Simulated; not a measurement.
# MoS2: a relaxation, part 2 of 3

Aim: for MoS2, relax the bulk.

DFT PBE+D3(BJ), scalar-relativistic, plane waves, PAW.

## (3) Full relaxation

The input, input.yaml:

```yaml
crystal:
  lattice:
    - [3.1837189491, 0.0, 0.0]
    - [-1.5918594745, 2.7571814884, 0.0]
    - [0.0, 0.0, 34.47923848]
  atoms:
    - { symbol: Mo, position: [0.66666667, 0.33333333, 0.90644437] }
    - { symbol: Mo, position: [0.66666667, 0.33333333, 0.27909697] }
    - { symbol: Mo, position: [0.33333333, 0.66666667, 0.72090303] }
    - { symbol: Mo, position: [0.33333333, 0.66666667, 0.09355563] }
    - { symbol: S, position: [0.33333333, 0.66666667, 0.9514537] }
    - { symbol: S, position: [0.33333333, 0.66666667, 0.32408825] }
    - { symbol: S, position: [0.66666667, 0.33333333, 0.76591034] }
    - { symbol: S, position: [0.66666667, 0.33333333, 0.13856869] }
    - { symbol: S, position: [0.33333333, 0.66666667, 0.86143131] }
    - { symbol: S, position: [0.33333333, 0.66666667, 0.23408966] }
    - { symbol: S, position: [0.66666667, 0.33333333, 0.67591175] }
    - { symbol: S, position: [0.66666667, 0.33333333, 0.0485463] }
basis:
  ecutwfc: 420
kpoints:
  mp_grid: { grid: [12, 12, 1] }
hamiltonian:
  xc: pbe
  dispersion: d3bj
scf:
  occupations: { method: gaussian, width: 0.02 }
output:
  forces: true
  stress: true
  eigenvalues: true
  write_density: true
  write_potential: true
  elf: true
  volumetric_format: npy
relax:
  adjacent_minimum: "off"
  f_tol: 0.005
  max_steps: 80
  cell: { stress_tol: 0.05 }
```

Launch:

```console
$ dft run input.yaml --threads 2 --pin off --max-ram 6144MiB --backend cpu --events-out ev --progress --plain --runs-dir out
```

The program printed:

```text
Warning: RAYON_NUM_THREADS=2 ignored (pool sized by the plan → 2); use --threads N
Engine: dft, aarch64-unknown-linux-gnu
Pseudopotentials: kind: paw
Pseudopotential: Mo, paw, valence charge 14, recommended cutoff 420 eV (normal), Mo.paw
Pseudopotential: S, paw, valence charge 6, recommended cutoff 420 eV (normal), S.paw
Functional definition: PBE
  parameter kappa = 0.804
  parameter beta = 0.06672455060314922
  exchange = pbe_x(kappa = kappa, mu = beta*pi^2/3)
  correlation = pbe_c(beta = beta)
Crystal: 12 atoms, lattice volume = 302.662 Å³
Basis set: ecut = 420 eV, 5935 PW (Γ), exchange–correlation on 48×48×480 points (8 copies of the dense FFT grid, shifted against one another)
Bands: 64, of which v1, the nominal top of the filled ones, is band 52 counted from 1 (51 counted from 0)
Symmetry: 12 space group operations
Space group: P-3m1 (ITA 164), of the structure as read, at distance tolerance 6.7e-5 Å
k-points: 19 of 144
Non-local potential: Mo, projectors of the file, l = 0: 3, l = 1: 2, l = 2: 2, l = 3: 1
Non-local potential: S, projectors of the file, l = 0: 2, l = 1: 2, l = 2: 2
PAW form: soft (Blöchl's): semilocal exchange-correlation on the pseudo side does not see the compensation charge
PAW one-centre angular grid: Mo, 590 points (default); XC on 64 Gauss nodes
PAW one-centre angular grid: S, 110 points (default); XC on 64 Gauss nodes
Initial density: superposition of atomic densities (neutral atoms: chi_scale 0, normalization atom), corrected by the library's trained network
Initial wavefunctions: pseudopotential atomic-orbital guess
Functional: x = pbe(κ = 0.804, μ = 0.2195149727645171), c = pbe(β = 0.06672455060314922)
SCF iter   1: F=—  HF=-27055.752478 eV  |F-HF|=—  |Δ(HF+E_count)|=         —  Δρ=4.73e-3  dr2=7.52e-2  ethr=1.77e-3  ⟨swp⟩=8.5  Hψ=5820  notcnv=0
preconditioner: auto → Resta (q_TF=auto, 2.283 Å⁻¹)  ε∞=6.5  [insulator: Δε(μ)=0.999 eV  Ē_g=7.711 eV  σ=0.020 eV  W_gap=1.00  n_scr=30 (ndim 8)  ℏωp=18.1 eV  f_vac=0.272  D(μ)=0.00/eV (n_scr^D=0)  ε∞_Penn≈6.5  vacuum switching on, ρ_ref=4.3e-3 e/Å³]
SCF iter   2: F=—  HF=-27055.764944 eV  |F-HF|=—  |Δ(HF+E_count)|=   1.25e-2  Δρ=2.62e-3  dr2=6.98e-3  ethr=7.23e-5  ⟨swp⟩=2.8  Hψ=1859  notcnv=0  defer=93
SCF iter   3: F=—  HF=-27055.772180 eV  |F-HF|=—  |Δ(HF+E_count)|=   7.24e-3  Δρ=1.35e-3  dr2=2.04e-3  ethr=6.71e-6  ⟨swp⟩=2.2  Hψ=1815  notcnv=0  defer=93
SCF iter   4: F=—  HF=-27055.775205 eV  |F-HF|=—  |Δ(HF+E_count)|=   3.03e-3  Δρ=2.57e-4  dr2=4.60e-4  ethr=1.96e-6  ⟨swp⟩=2.2  Hψ=1860  notcnv=0  defer=93
SCF iter   5: F=—  HF=-27055.775157 eV  |F-HF|=—  |Δ(HF+E_count)|=   4.82e-5  Δρ=7.22e-5  dr2=2.86e-5  ethr=4.43e-7  ⟨swp⟩=2.3  Hψ=1668  notcnv=0  defer=93
SCF iter   6: F=—  HF=-27055.775027 eV  |F-HF|=—  |Δ(HF+E_count)|=   1.30e-4  Δρ=2.60e-5  dr2=4.76e-6  ethr=2.75e-8  ⟨swp⟩=2.4  Hψ=1831  notcnv=0  defer=93
SCF iter   7: F=—  HF=-27055.775026 eV  |F-HF|=—  |Δ(HF+E_count)|=   1.36e-7  Δρ=8.60e-6  dr2=5.89e-7  ethr=4.57e-9  ⟨swp⟩=2.0  Hψ=1707  notcnv=0  defer=93
SCF iter   8: F=—  HF=-27055.775027 eV  |F-HF|=—  |Δ(HF+E_count)|=   1.11e-7  Δρ=5.13e-6  dr2=5.20e-7  ethr=9.62e-11  ⟨swp⟩=17.3  Hψ=10577  notcnv=0
SCF iter   9: F=-27055.775027 eV  HF=-27055.775027 eV  |F-HF|=3.98e-9  |Δ(HF+E_count)|=   4.45e-8  Δρ=1.72e-6  dr2=1.58e-8  ethr=9.62e-11  ⟨swp⟩=8.0  Hψ=8912  notcnv=0
SCF 1 converged in 9 iterations: F = -27055.775027 eV  dr2 = 1.58e-8
relax step   1: F+E_penalty+E_count = -27055.77502652 eV  Δ(F+E_penalty+E_count) = +0.000e0 eV  max|allowed force component| = 1.681e-1 eV/Å  Δτ_max = 0.0000 Å  P = -1.311 GPa  Ω = 302.662 Å³  (9 SCF iters, dr2 threshold 1.00e-7 eV, accepted)
[... from here on, the SCF cycles and remarks between the steps are left out ...]
relax step   2: F+E_penalty+E_count = -27055.76767105 eV  Δ(F+E_penalty+E_count) = +7.355e-3 eV  max|allowed force component| = 3.614e-1 eV/Å  Δτ_max = 0.1926 Å  P = +1.014 GPa  Ω = 277.847 Å³  energy of the carried Pulay correction = +2.056e-3 eV  (9 SCF iters, dr2 threshold 1.20e-6 eV, rejected (line search))
relax step   3: F+E_penalty+E_count = -27055.87822857 eV  Δ(F+E_penalty+E_count) = -1.032e-1 eV  max|allowed force component| = 3.117e-2 eV/Å  Δτ_max = 0.0925 Å  P = -0.459 GPa  Ω = 289.846 Å³  energy of the carried Pulay correction = +1.040e-3 eV  (14 SCF iters, accepted)
relax step   4: F+E_penalty+E_count = -27055.90157392 eV  Δ(F+E_penalty+E_count) = -2.335e-2 eV  max|allowed force component| = 1.507e-1 eV/Å  Δτ_max = 0.0544 Å  P = +0.404 GPa  Ω = 281.874 Å³  energy of the carried Pulay correction = +1.711e-3 eV  (8 SCF iters, dr2 threshold 1.20e-6 eV, accepted)
relax step   5: F+E_penalty+E_count = -27055.90489162 eV  Δ(F+E_penalty+E_count) = -3.318e-3 eV  max|allowed force component| = 1.502e-2 eV/Å  Δτ_max = 0.0178 Å  P = -0.046 GPa  Ω = 280.782 Å³  energy of the carried Pulay correction = +1.804e-3 eV  (6 SCF iters, dr2 threshold 1.20e-6 eV, accepted)
relax step   6: F+E_penalty+E_count = -27055.90502931 eV  Δ(F+E_penalty+E_count) = -1.377e-4 eV  max|allowed force component| = 1.429e-3 eV/Å  Δτ_max = 0.0121 Å  P = -0.001 GPa  Ω = 280.527 Å³  energy of the carried Pulay correction = +1.826e-3 eV  (8 SCF iters, dr2 threshold 1.41e-8 eV, accepted)
relax step   7: F+E_penalty+E_count = -27055.90532795 eV  Δ(F+E_penalty+E_count) = -2.986e-4 eV  max|allowed force component| = 2.201e-2 eV/Å  Δτ_max = 0.0409 Å  P = +0.064 GPa  Ω = 279.538 Å³  energy of the carried Pulay correction = +1.910e-3 eV  (12 SCF iters, accepted)
relax step   8: F+E_penalty+E_count = -27055.90597147 eV  Δ(F+E_penalty+E_count) = -6.435e-4 eV  max|allowed force component| = 6.561e-2 eV/Å  Δτ_max = 0.1581 Å  P = +0.247 GPa  Ω = 275.690 Å³  energy of the carried Pulay correction = +2.243e-3 eV  (11 SCF iters, dr2 threshold 3.03e-8 eV, accepted)
relax step   9: F+E_penalty+E_count = -27055.90701102 eV  Δ(F+E_penalty+E_count) = -1.040e-3 eV  max|allowed force component| = 8.464e-2 eV/Å  Δτ_max = 0.1196 Å  P = +0.292 GPa  Ω = 272.890 Å³  energy of the carried Pulay correction = +2.488e-3 eV  (9 SCF iters, dr2 threshold 2.69e-7 eV, accepted)
relax step  10: F+E_penalty+E_count = -27055.90930709 eV  Δ(F+E_penalty+E_count) = -2.296e-3 eV  max|allowed force component| = 7.233e-2 eV/Å  Δτ_max = 0.1945 Å  P = +0.196 GPa  Ω = 268.720 Å³  energy of the carried Pulay correction = +2.857e-3 eV  (9 SCF iters, dr2 threshold 4.48e-7 eV, accepted)
relax step  11: F+E_penalty+E_count = -27055.91218265 eV  Δ(F+E_penalty+E_count) = -2.876e-3 eV  max|allowed force component| = 5.050e-2 eV/Å  Δτ_max = 0.1942 Å  P = +0.257 GPa  Ω = 263.479 Å³  energy of the carried Pulay correction = +3.329e-3 eV  (9 SCF iters, dr2 threshold 3.27e-7 eV, accepted)
relax step  12: F+E_penalty+E_count = -27055.91470709 eV  Δ(F+E_penalty+E_count) = -2.524e-3 eV  max|allowed force component| = 2.403e-2 eV/Å  Δτ_max = 0.1957 Å  P = -0.118 GPa  Ω = 260.540 Å³  energy of the carried Pulay correction = +3.598e-3 eV  (10 SCF iters, dr2 threshold 1.66e-7 eV, accepted)
relax step  13: F+E_penalty+E_count = -27055.91841021 eV  Δ(F+E_penalty+E_count) = -3.703e-3 eV  max|allowed force component| = 1.321e-2 eV/Å  Δτ_max = 0.1902 Å  P = +0.085 GPa  Ω = 255.149 Å³  energy of the carried Pulay correction = +4.098e-3 eV  (10 SCF iters, dr2 threshold 9.49e-8 eV, accepted)
relax step  14: F+E_penalty+E_count = -27055.92099796 eV  Δ(F+E_penalty+E_count) = -2.588e-3 eV  max|allowed force component| = 7.842e-2 eV/Å  Δτ_max = 0.1933 Å  P = +0.353 GPa  Ω = 251.272 Å³  energy of the carried Pulay correction = +4.463e-3 eV  (11 SCF iters, dr2 threshold 4.44e-8 eV, accepted)
relax step  15: F+E_penalty+E_count = -27055.92646930 eV  Δ(F+E_penalty+E_count) = -5.471e-3 eV  max|allowed force component| = 1.319e-2 eV/Å  Δτ_max = 0.1913 Å  P = -0.127 GPa  Ω = 247.694 Å³  energy of the carried Pulay correction = +4.805e-3 eV  (9 SCF iters, dr2 threshold 4.99e-7 eV, accepted)
relax step  16: F+E_penalty+E_count = -27055.93212553 eV  Δ(F+E_penalty+E_count) = -5.656e-3 eV  max|allowed force component| = 3.297e-2 eV/Å  Δτ_max = 0.1944 Å  P = -0.064 GPa  Ω = 244.225 Å³  energy of the carried Pulay correction = +5.141e-3 eV  (10 SCF iters, dr2 threshold 1.20e-7 eV, accepted)
relax step  17: F+E_penalty+E_count = -27055.93874124 eV  Δ(F+E_penalty+E_count) = -6.616e-3 eV  max|allowed force component| = 7.199e-2 eV/Å  Δτ_max = 0.1949 Å  P = +0.267 GPa  Ω = 239.626 Å³  energy of the carried Pulay correction = +5.593e-3 eV  (10 SCF iters, dr2 threshold 1.92e-7 eV, accepted)
relax step  18: F+E_penalty+E_count = -27055.94785508 eV  Δ(F+E_penalty+E_count) = -9.114e-3 eV  max|allowed force component| = 1.411e-2 eV/Å  Δτ_max = 0.1953 Å  P = -0.119 GPa  Ω = 236.951 Å³  energy of the carried Pulay correction = +5.859e-3 eV  (9 SCF iters, dr2 threshold 6.93e-7 eV, accepted)
relax step  19: F+E_penalty+E_count = -27055.95833354 eV  Δ(F+E_penalty+E_count) = -1.048e-2 eV  max|allowed force component| = 4.365e-2 eV/Å  Δτ_max = 0.1953 Å  P = +0.304 GPa  Ω = 231.941 Å³  energy of the carried Pulay correction = +6.365e-3 eV  (12 SCF iters, dr2 threshold 4.16e-8 eV, accepted)
relax step  20: F+E_penalty+E_count = -27055.97083073 eV  Δ(F+E_penalty+E_count) = -1.250e-2 eV  max|allowed force component| = 7.383e-2 eV/Å  Δτ_max = 0.1953 Å  P = -0.087 GPa  Ω = 230.829 Å³  energy of the carried Pulay correction = +6.479e-3 eV  (10 SCF iters, dr2 threshold 2.78e-7 eV, accepted)
relax step  21: F+E_penalty+E_count = -27055.98981492 eV  Δ(F+E_penalty+E_count) = -1.898e-2 eV  max|allowed force component| = 5.385e-2 eV/Å  Δτ_max = 0.1965 Å  P = -0.053 GPa  Ω = 225.244 Å³  energy of the carried Pulay correction = +7.057e-3 eV  (10 SCF iters, dr2 threshold 3.41e-7 eV, accepted)
relax step  22: F+E_penalty+E_count = -27056.01267166 eV  Δ(F+E_penalty+E_count) = -2.286e-2 eV  max|allowed force component| = 6.331e-2 eV/Å  Δτ_max = 0.1950 Å  P = +0.288 GPa  Ω = 222.604 Å³  energy of the carried Pulay correction = +7.334e-3 eV  (9 SCF iters, dr2 threshold 1.81e-7 eV, accepted)
relax step  23: F+E_penalty+E_count = -27056.04152194 eV  Δ(F+E_penalty+E_count) = -2.885e-2 eV  max|allowed force component| = 8.181e-2 eV/Å  Δτ_max = 0.1950 Å  P = +0.105 GPa  Ω = 219.331 Å³  energy of the carried Pulay correction = +7.682e-3 eV  (9 SCF iters, dr2 threshold 3.33e-7 eV, accepted)
relax step  24: F+E_penalty+E_count = -27056.07571150 eV  Δ(F+E_penalty+E_count) = -3.419e-2 eV  max|allowed force component| = 1.071e-1 eV/Å  Δτ_max = 0.1955 Å  P = +0.352 GPa  Ω = 216.198 Å³  energy of the carried Pulay correction = +8.019e-3 eV  (9 SCF iters, dr2 threshold 4.18e-7 eV, accepted)
relax step  25: F+E_penalty+E_count = -27056.09712218 eV  Δ(F+E_penalty+E_count) = -2.141e-2 eV  max|allowed force component| = 8.717e-2 eV/Å  Δτ_max = 0.1001 Å  P = -0.129 GPa  Ω = 215.670 Å³  energy of the carried Pulay correction = +8.076e-3 eV  (8 SCF iters, dr2 threshold 7.17e-7 eV, accepted)
relax step  26: F+E_penalty+E_count = -27056.13570169 eV  Δ(F+E_penalty+E_count) = -3.858e-2 eV  max|allowed force component| = 1.084e-1 eV/Å  Δτ_max = 0.1948 Å  P = +0.382 GPa  Ω = 210.817 Å³  energy of the carried Pulay correction = +8.608e-3 eV  (9 SCF iters, dr2 threshold 4.75e-7 eV, accepted)
relax step  27: F+E_penalty+E_count = -27056.17681660 eV  Δ(F+E_penalty+E_count) = -4.111e-2 eV  max|allowed force component| = 9.294e-2 eV/Å  Δτ_max = 0.1950 Å  P = -0.149 GPa  Ω = 209.046 Å³  energy of the carried Pulay correction = +8.804e-3 eV  (9 SCF iters, dr2 threshold 1.13e-6 eV, accepted)
relax step  28: F+E_penalty+E_count = -27056.19761641 eV  Δ(F+E_penalty+E_count) = -2.080e-2 eV  max|allowed force component| = 6.376e-2 eV/Å  Δτ_max = 0.1912 Å  P = +0.478 GPa  Ω = 206.238 Å³  energy of the carried Pulay correction = +9.119e-3 eV  (7 SCF iters, dr2 threshold 5.40e-7 eV, accepted)
relax step  29: F+E_penalty+E_count = -27056.15270325 eV  Δ(F+E_penalty+E_count) = +4.491e-2 eV  max|allowed force component| = 2.861e-1 eV/Å  Δτ_max = 0.1948 Å  P = -1.460 GPa  Ω = 212.794 Å³  energy of the carried Pulay correction = +8.390e-3 eV  (8 SCF iters, dr2 threshold 1.20e-6 eV, rejected (line search))
relax step  30: F+E_penalty+E_count = -27056.20053331 eV  Δ(F+E_penalty+E_count) = -2.917e-3 eV  max|allowed force component| = 5.301e-3 eV/Å  Δτ_max = 0.0225 Å  P = -0.004 GPa  Ω = 207.659 Å³  energy of the carried Pulay correction = +8.959e-3 eV  (10 SCF iters, accepted)
relax step  31: F+E_penalty+E_count = -27056.20057310 eV  Δ(F+E_penalty+E_count) = -3.979e-5 eV  max|allowed force component| = 9.109e-4 eV/Å  Δτ_max = 0.0056 Å  P = +0.007 GPa  Ω = 207.731 Å³  energy of the carried Pulay correction = +8.951e-3 eV  (6 SCF iters, dr2 threshold 1.76e-9 eV, accepted)
relax step  32: F+E_penalty+E_count = -27056.19558357 eV  Δ(F+E_penalty+E_count) = +4.990e-3 eV  max|allowed force component| = 1.249e-3 eV/Å  Δτ_max = 0.0000 Å  P = +0.004 GPa  Ω = 207.731 Å³  stress off target by 1.08e-2 GPa  SCF on the basis re-selected at this cell (its energy is not comparable with the rows above)  (6 SCF iters)
basis re-selected at this cell: Δ(F+E_penalty+E_count) = +4.990e-3 eV, ΔP = -0.002 GPa vs the last step (what re-selecting the basis moved, of the pressure what is left beyond the Pulay correction that the steps carried, after the strain that the cell walked since its last selection, with what the two solves' SCF thresholds leave and, on support functions, any second-order correction that the steps lacked; it is no measure of the basis error at this ecutwfc). The dense FFT grid was sized anew with the basis: this SCF ran on 24×24×162 points, the steps before it on 24×24×240, so part of this shift can come from that change (see relax.cell in the input reference). This SCF's stress stands 1.08e-2 GPa from its target on what of the cell is left free (relax.cell.stress_tol is 5.00e-2 GPa) and its largest allowed force component is 1.25e-3 eV/Å (relax.f_tol is 5.00e-3 eV/Å): within both
SCF converged after 6 iterations
Free energy (F): -27056.195584 eV
Harris-Foulkes:  -27056.195584 eV  (|F-HF|=3.64e-12)
Internal energy: -27056.195584 eV  (E = F + TS)
E sigma→0 (E₀):  -27056.195584 eV
Fermi energy:    11.858442 eV
--- Per-component energies (eV) ---
  E_band       = -573.846074
  E_kinetic    = 2628.941249
  E_local      = -7526.038057  (includes V_loc(G=0)·N_el)
  E_nonlocal   = 797.102260
  E_hartree    = 2881.390276
  E_xc         = -1516.124529
  E_vxc        = -1622.940934  (∫ρ·V_xc dr)
  E_paw        = -17606.380315  (= ΣΔE_a)
  E_vpaw       = -613.691274  (= ΣTr[D̂ρ^β])
  E_aug_tail   = 0.000168  (compensation charges beyond the density's cutoff)
  E_ewald      = -6709.836278
  E_disp       = -5.250359  (pairwise vdW)
  E_smearing   = -0.000000  (= −TS)
  E_closure    = -0.000000  (closes the sum)
  Σ components = -27056.195584   (vs F -27056.195584, Δ=0.00e0)
--- Forces (eV/Å), atoms counted from 1 ---
  atom   1  Mo    -0.00000000     0.00000000    -0.00053445
  atom   2  Mo    -0.00000000     0.00000000     0.00060023
  atom   3  Mo     0.00000000    -0.00000000    -0.00060023
  atom   4  Mo     0.00000000     0.00000000     0.00053445
  atom   5  S     -0.00000000    -0.00000000    -0.00004840
  atom   6  S     -0.00000000    -0.00000000     0.00124853
  atom   7  S      0.00000000     0.00000000    -0.00007176
  atom   8  S      0.00000000     0.00000000     0.00102947
  atom   9  S     -0.00000000    -0.00000000    -0.00102947
  atom  10  S     -0.00000000    -0.00000000     0.00007176
  atom  11  S      0.00000000     0.00000000    -0.00124853
  atom  12  S      0.00000000     0.00000000     0.00004840
  max |Σ_I F_I| component: 1.39e-17 eV/Å
--- Stress (GPa, compression-positive) ---
        0.010828       0.000000       0.000000
        0.000000       0.010828      -0.000000
        0.000000      -0.000000      -0.008242
  P = ⅓ Tr σ = 0.0045 GPa (0.045 kbar)
--- Band table (eV; the first three rows and the last of 19) ---
  k-point 0: bands = ["-50.0858", "-50.0858", "-50.0858", "-50.0858", "-24.2470", "-24.2469", "-24.2469", "-24.2468", "-24.0026", "-24.0026", "-24.0026", "-24.0026", "-24.0025", "-24.0025", "-24.0025", "-24.0025", "-3.6669", "-3.5275", "-3.5274", "-3.3241", "-2.4667", "-2.1605", "-2.1604", "-1.9101", "4.3881", "4.8856", "4.8858", "5.5926", "7.7588", "8.1368", "8.1368", "8.1451", "8.1451", "8.1451", "8.1451", "8.1538", "8.1538", "8.7896", "8.7898", "9.2439", "9.2439", "9.2742", "9.2742", "9.2742", "9.2742", "9.3046", "9.3046", "10.1818", "10.3569", "11.1988", "11.1990", "11.4659", "13.5480", "13.5480", "13.5516", "13.5516", "13.5517", "13.5517", "13.5834", "13.5834", "13.6889", "13.6889", "13.8128", "13.8128"]
[... 3 lines left out ...]
--- Relaxed structure (31 steps of the walk, 29 accepted, 1 SCFs on fresh bases) ---
  F+E_penalty+E_count = -27056.19558357 eV   max|allowed force component| = 1.249e-3 eV/Å   (the final SCF, on the basis selected at the relaxed cell)
  cell:  # Å, volume = 207.7311 Å³
    - [3.1491711232839723, -2.8554350823469843e-11, -3.156619242003036e-17]
    - [-1.5745855616172577, 2.727262193642574, 3.156619242003037e-17]
    - [-3.418575237816731e-16, 1.973715333839806e-16, 24.186798313233563]
  atoms:
    - { symbol: Mo, position: [0.6666666666666669, 0.3333333333333333, 0.8750621872052282] }
    - { symbol: Mo, position: [0.6666666666666666, 0.33333333333333337, 0.3749319202450161] }
    - { symbol: Mo, position: [0.33333333333333337, 0.6666666666666667, 0.6250680797549841] }
    - { symbol: Mo, position: [0.3333333333333334, 0.6666666666666666, 0.12493781279477201] }
    - { symbol: S, position: [0.33333333333333337, 0.6666666666666666, 0.9398016112738691] }
    - { symbol: S, position: [0.3333333333333335, 0.6666666666666666, 0.4396750351170066] }
    - { symbol: S, position: [0.6666666666666666, 0.3333333333333333, 0.6898105976552175] }
    - { symbol: S, position: [0.6666666666666666, 0.3333333333333333, 0.1896778175190045] }
    - { symbol: S, position: [0.33333333333333337, 0.6666666666666666, 0.8103221824809955] }
    - { symbol: S, position: [0.3333333333333334, 0.6666666666666666, 0.31018940234478243] }
    - { symbol: S, position: [0.6666666666666666, 0.3333333333333333, 0.5603249648829934] }
    - { symbol: S, position: [0.6666666666666666, 0.3333333333333333, 0.0601983887261311] }
```

Wall time 7.7 min (2 threads of an Arm CPU, shared host); peak memory 0.74 GiB.

Step by step:

```csv
step,energy from step 1 (eV/cell),largest force component (eV/Å),pressure (GPa),volume (Å³)
1,0.0000,0.1681,-1.31,302.66
2,0.0074,0.3614,1.01,277.85
3,-0.1032,0.0312,-0.46,289.85
4,-0.1265,0.1507,0.40,281.87
5,-0.1299,0.0150,-0.05,280.78
6,-0.1300,0.0014,0.00,280.53
7,-0.1303,0.0220,0.06,279.54
8,-0.1309,0.0656,0.25,275.69
9,-0.1320,0.0846,0.29,272.89
10,-0.1343,0.0723,0.20,268.72
11,-0.1372,0.0505,0.26,263.48
12,-0.1397,0.0240,-0.12,260.54
13,-0.1434,0.0132,0.09,255.15
14,-0.1460,0.0784,0.35,251.27
15,-0.1514,0.0132,-0.13,247.69
16,-0.1571,0.0330,-0.06,244.22
17,-0.1637,0.0720,0.27,239.63
18,-0.1728,0.0141,-0.12,236.95
19,-0.1833,0.0436,0.30,231.94
20,-0.1958,0.0738,-0.09,230.83
21,-0.2148,0.0538,-0.05,225.24
22,-0.2376,0.0633,0.29,222.60
23,-0.2665,0.0818,0.10,219.33
24,-0.3007,0.1071,0.35,216.20
25,-0.3221,0.0872,-0.13,215.67
26,-0.3607,0.1084,0.38,210.82
27,-0.4018,0.0929,-0.15,209.05
28,-0.4226,0.0638,0.48,206.24
29,-0.3777,0.2861,-1.46,212.79
30,-0.4255,0.0053,0.00,207.66
31,-0.4255,0.0009,0.01,207.73
32,-0.4206,0.0012,0.00,207.73
```

Step 1 is the start. Step 32 repeats the geometry before it on a plane-wave basis chosen anew for that cell, so its energy need not be comparable with the rows above. Steps 2, 29 were tried and not accepted.

|  | before | after | change |
| --- | --- | --- | --- |
| a (Å) | 3.184 | 3.149 | -1.1 % |
| b (Å) | 3.184 | 3.149 | -1.1 % |
| c (Å) | 34.479 | 24.187 | -29.9 % |
| volume (Å³/atom) | 25.22 | 17.31 | -31.4 % |
| shortest distance (Å) | 2.405 | 2.400 | -0.2 % |
| space group (0.01 Å) | P-3m1 | P6_3/mmc | changed |

The run keeps the 12 symmetry operations of the start, so it could not have lowered the symmetry.

Density in a lattice plane of the grid's cell (edges 3.15 and 24.19 Å, at 0.333 of the third edge), which holds Mo and S.

Ten even steps from '0' (0.05 e/Å³) to '9' (3.68 e/Å³):
```
010000
001494
001494
010000
000000
000212
011111
011111
000212
000000
010000
001494
001494
010000
000000
000212
001111
000111
000212
000000
```
Columns run along the first of these edges and rows up along the second, over one cell in 6 and 20 even steps from the bottom left corner. Atoms in the plane (fractional): Mo at (0.67, 0.88), Mo at (0.67, 0.37), S at (0.67, 0.69), S at (0.67, 0.19), S at (0.67, 0.56), S at (0.67, 0.06).

ELF in the same plane.

Values, 12 rows by 6 columns:
```
0.56 0.69 0.54 0.22 0.28 0.22
0.56 0.69 0.54 0.23 0.29 0.22
0.05 0.06 0.05 0.19 0.38 0.19
0.55 0.15 0.54 0.80 0.57 0.79
0.55 0.15 0.54 0.80 0.56 0.79
0.05 0.07 0.05 0.20 0.40 0.20
0.55 0.69 0.54 0.23 0.30 0.23
0.55 0.69 0.54 0.24 0.30 0.23
0.05 0.07 0.05 0.19 0.40 0.19
0.56 0.15 0.55 0.80 0.58 0.79
0.56 0.15 0.55 0.80 0.59 0.80
0.04 0.05 0.04 0.16 0.38 0.17
```
Columns run along the first of these edges and rows up along the second, over one cell in 6 and 12 even steps from the bottom left corner. Atoms in the plane (fractional): Mo at (0.67, 0.88), Mo at (0.67, 0.37), S at (0.67, 0.69), S at (0.67, 0.19), S at (0.67, 0.56), S at (0.67, 0.06).

Both are smooth fields of the valence electrons: close to the nuclei they are not physical.

Outside the cores ELF peaks at 0.95 beside S, off the lines to its neighbours, 0.9 Å from S; 0.86 on the S–Mo line, 0.8 Å from S; 0.46 between the atoms, 1.8 Å from Mo.

[end of part 2 of 3]
